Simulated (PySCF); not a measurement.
**BP86/def2-SVP run of [CH3GeO2]− (SMILES O=[C]([O-])[GeH3])**

Aim: the vertical ionisation energy of [CH3GeO2]− at BP86/def2-SVP, from 2 runs. The job is set up through a Python script.

The results are computed with PySCF 2.14.0.

## Step 1: The structure to begin with

The species is [CH3GeO2]− (7 atoms), meant as a singlet with charge -1. SMILES: `O=[C]([O-])[GeH3]`. Geometry: a GFN2-xTB relaxation, a rough one for these elements and not checked as a minimum.

Bond lengths: O1–C2 1.202 Å, C2–O3 1.202 Å, C2–Ge4 2.236 Å, Ge4–H5 1.574 Å, Ge4–H6 1.574 Å, Ge4–H7 1.573 Å. Angles: O1–C2–O3 138.9°, O1–C2–Ge4 110.7°, O3–C2–Ge4 110.4°, C2–Ge4–H5 124.5°, C2–Ge4–H6 123.3°, C2–Ge4–H7 118.9°, H5–Ge4–H6 95.5°, H5–Ge4–H7 93.3°, H6–Ge4–H7 93.5°.

## Step 2: The energy at BP86/def2-SVP

run.py

```python
# O=[C]([O-])[GeH3]
from pyscf import gto, dft

mol = gto.Mole()
mol.atom = [
    ('O', (0.654050, -2.146490, -0.073640)),
    ('C', (-0.041260, -1.405530, 0.568380)),
    ('O', (-0.786410, -1.451190, 1.510340)),
    ('Ge', (0.057070, 0.674020, -0.246050)),
    ('H', (1.304120, 1.284010, -0.987510)),
    ('H', (-0.247200, 1.954710, 0.616970)),
    ('H', (-0.940370, 1.090480, -1.388490)),
]
mol.spin = 0
mol.basis = 'def2-svp'
mol.verbose = 4
mol.max_memory = 1860
mol.charge = -1
mol.build()

mf = dft.RKS(mol, xc='bp86')
mf.conv_tol = 1e-10
mf.grids.level = 2
mf.kernel()
if not mf.converged:
    mf = mf.newton().run(mf.mo_coeff, mf.mo_occ)

etot = mf.e_tot
print('Final energy', etot)
```

Launch:

```sh
$ OMP_NUM_THREADS=1 python run.py
```

The log of the run:

```text
PySCF version 2.14.0

[INPUT] num. atoms = 7
[INPUT] num. electrons = 58
[INPUT] charge = -1
[INPUT] spin (= nelec alpha-beta = 2S) = 0
[INPUT] symmetry False subgroup None
[INPUT] Mole.unit = angstrom
[INPUT] Symbol           X                Y                Z      unit          X                Y                Z       unit  Magmom
[INPUT]  1 O      0.654050000000  -2.146490000000  -0.073640000000 AA    1.235975371772  -4.056278229118  -0.139159431813 Bohr   0.0
[INPUT]  2 C     -0.041260000000  -1.405530000000   0.568380000000 AA   -0.077970099900  -2.656066759860   1.074082534680 Bohr   0.0
[INPUT]  3 O     -0.786410000000  -1.451190000000   1.510340000000 AA   -1.486099521619  -2.742351654708   2.854128954976 Bohr   0.0
[INPUT]  4 Ge     0.057070000000   0.674020000000  -0.246050000000 AA    0.107846669929   1.273713202479  -0.464967112949 Bohr   0.0
[INPUT]  5 H      1.304120000000   1.284010000000  -0.987510000000 AA    2.464429633568   2.426427241203  -1.866123445269 Bohr   0.0
[INPUT]  6 H     -0.247200000000   1.954710000000   0.616970000000 AA   -0.467140297992   3.693866552949   1.165904327073 Bohr   0.0
[INPUT]  7 H     -0.940370000000   1.090480000000  -1.388490000000 AA   -1.777041755757   2.060708544316  -2.623865826697 Bohr   0.0

nuclear repulsion = 239.020068137278
number of shells = 39
number of NR pGTOs = 167
number of NR cGTOs = 89
basis = def2-svp
ecp = {}

******** <class 'pyscf.dft.rks.RKS'> ********
method = RKS
initial guess = minao
damping factor = 0
level_shift factor = 0
DIIS = <class 'pyscf.scf.diis.CDIIS'>
diis_start_cycle = 1
diis_space = 8
diis_damp = 0
SCF conv_tol = 1e-10
SCF conv_tol_grad = None
SCF max_cycles = 50
direct_scf = True
direct_scf_tol = 1e-13
XC library pyscf.dft.libxc version 7.0.0
    S. Lehtola, C. Steigemann, M. J.T. Oliveira, and M. A.L. Marques.,  SoftwareX 7, 1–5 (2018)
XC functionals = bp86
    A. D. Becke.,  Phys. Rev. A 38, 3098 (1988)
    J. P. Perdew.,  Phys. Rev. B 33, 8822 (1986)
radial grids:
    Treutler-Ahlrichs [JCP 102, 346 (1995); DOI:10.1063/1.469408] (M4) radial grids

becke partition: Becke, JCP 88, 2547 (1988); DOI:10.1063/1.454033
pruning grids: <function nwchem_prune>
grids dens level: 2
symmetrized grids: False
atomic radii adjust function: <function treutler_atomic_radii_adjust>
small_rho_cutoff = 0
Set gradient conv threshold to 1e-05
Initial guess from minao.
tot grids = 62784
init E= -2266.9268516613
  HOMO = -0.271271225387637  LUMO = -0.0770827229764479  gap/eV = 5.28414
cycle= 1 E= -2267.01890315174  delta_E= -0.0921  |g|= 1.18  |ddm|= 2.91
  HOMO = 0.160530194944035  LUMO = 0.170271063455127  gap/eV = 0.26506
cycle= 2 E= -2265.12179918977  delta_E=  1.9  |g|=    3  |ddm|= 4.99
  HOMO = 0.01289880087766  LUMO = 0.182938960059855  gap/eV = 4.62703
cycle= 3 E= -2267.24746157503  delta_E= -2.13  |g|= 0.261  |ddm|=  4.7
  HOMO = 0.000281957686147916  LUMO = 0.169180713539802  gap/eV = 4.59597
cycle= 4 E= -2267.26561430716  delta_E= -0.0182  |g|= 0.156  |ddm|= 0.907
  HOMO = -0.0038436893375926  LUMO = 0.16741568561558  gap/eV = 4.66020
cycle= 5 E= -2267.27188404552  delta_E= -0.00627  |g|= 0.107  |ddm|= 0.392
  HOMO = -0.000402126321802587  LUMO = 0.171349585223012  gap/eV = 4.67360
cycle= 6 E= -2267.27399068164  delta_E= -0.00211  |g|= 0.0461  |ddm|= 0.118
  HOMO = 0.000705854381802595  LUMO = 0.172462649664946  gap/eV = 4.67374
cycle= 7 E= -2267.27440345476  delta_E= -0.000413  |g|= 0.0104  |ddm|= 0.047
  HOMO = 0.000497222414288512  LUMO = 0.17237046728275  gap/eV = 4.67691
cycle= 8 E= -2267.27443263242  delta_E= -2.92e-05  |g|= 0.00169  |ddm|= 0.0172
  HOMO = 0.000318842559906773  LUMO = 0.172238991076011  gap/eV = 4.67819
cycle= 9 E= -2267.27443301841  delta_E= -3.86e-07  |g|= 0.000476  |ddm|= 0.00186
  HOMO = 0.000354927607745026  LUMO = 0.17226446860284  gap/eV = 4.67790
cycle= 10 E= -2267.27443306839  delta_E= -5e-08  |g|= 0.000147  |ddm|= 0.000871
  HOMO = 0.000342693243255088  LUMO = 0.172257199587847  gap/eV = 4.67803
cycle= 11 E= -2267.27443307576  delta_E= -7.37e-09  |g|= 3.03e-05  |ddm|= 0.000265
  HOMO = 0.00034628084938193  LUMO = 0.172259726550267  gap/eV = 4.67800
cycle= 12 E= -2267.2744330761  delta_E= -3.36e-10  |g|= 4e-06  |ddm|= 5.36e-05
  HOMO = 0.000346534450871516  LUMO = 0.172259880261927  gap/eV = 4.67800
cycle= 13 E= -2267.2744330761  delta_E= 9.09e-13  |g|= 2.54e-06  |ddm|= 1.42e-05
  HOMO = 0.000346351147400448  LUMO = 0.172259790606052  gap/eV = 4.67800
Extra cycle  E= -2267.2744330761  delta_E= -5.46e-12  |g|= 3.92e-06  |ddm|= 1.38e-05
converged SCF energy = -2267.2744330761
Final energy -2267.2744330761006
```

Wall time 6.9 s (1 thread of Arm Neoverse V1, shared host); peak memory 0.38 GiB.

## Step 3: Doublet neutral CH3GeO2 at the same level

run.py

```python
from pyscf import gto, dft

mol = gto.M(
    atom='''
O      0.654050    -2.146490    -0.073640
C     -0.041260    -1.405530     0.568380
O     -0.786410    -1.451190     1.510340
Ge     0.057070     0.674020    -0.246050
H      1.304120     1.284010    -0.987510
H     -0.247200     1.954710     0.616970
H     -0.940370     1.090480    -1.388490
''',
    verbose=3,
    spin=1,
    max_memory=1860,
    basis='def2-svp',
)

mf = dft.UKS(mol)
mf.xc = 'bp86'
mf.grids.level = 2
mf.conv_tol = 1e-10
mf.kernel()
if not mf.converged:
    mf = mf.newton().run(mf.mo_coeff, mf.mo_occ)

energy = mf.e_tot
print('Final energy', energy)
```

Launch:

```sh
$ OMP_NUM_THREADS=1 python run.py
```

The log of the run:

```text
WARN: HOMO -0.271271225387638 >= LUMO -0.27127122538764

converged SCF energy = -2267.15805943326  <S^2> = 0.75177788  2S+1 = 2.0017771
Final energy -2267.158059433259
```

Run time: 12 s. Hardware: 1 thread of Arm Neoverse V1, shared host; peak memory 0.4 GiB.

## Step 4: Results

Level: BP86/def2-SVP.

| quantity | value |
| --- | --- |
| singlet [CH3GeO2]−: total energy | -2267.27443 Eh |
| singlet [CH3GeO2]−: HOMO energy | 0.01 eV |
| singlet [CH3GeO2]−: LUMO energy | 4.69 eV |
| singlet [CH3GeO2]−: HOMO–LUMO gap (to an unbound level, set by the basis) | 4.68 eV |
| doublet neutral CH3GeO2: total energy | -2267.15806 Eh |
| doublet neutral CH3GeO2: dipole moment | 1.67 D |
| doublet neutral CH3GeO2: HOMO energy (highest over α and β) | -7.17 eV |
| doublet neutral CH3GeO2: LUMO energy (lowest over α and β) | -6.36 eV |
| doublet neutral CH3GeO2: ⟨S²⟩ | 0.752 |
| vertical detachment energy (to the doublet neutral) | 3.167 eV |

The vertical ionisation energy comes to 3.17 eV (306 kJ/mol). −ε(HOMO) before ionisation, -0.01 eV, is 3.18 eV below this ionisation energy. Mulliken charges (singlet [CH3GeO2]−) run from -0.27 on O1 to +0.02 on C2; they depend strongly on the basis. The HOMO (singlet [CH3GeO2]−) lies at positive energy, 0.01 eV, as semi-local functionals often give for anions; only total energies tell whether the electron is bound. Mulliken charges (doublet neutral CH3GeO2) run from -0.12 on O3 to +0.24 on Ge4.
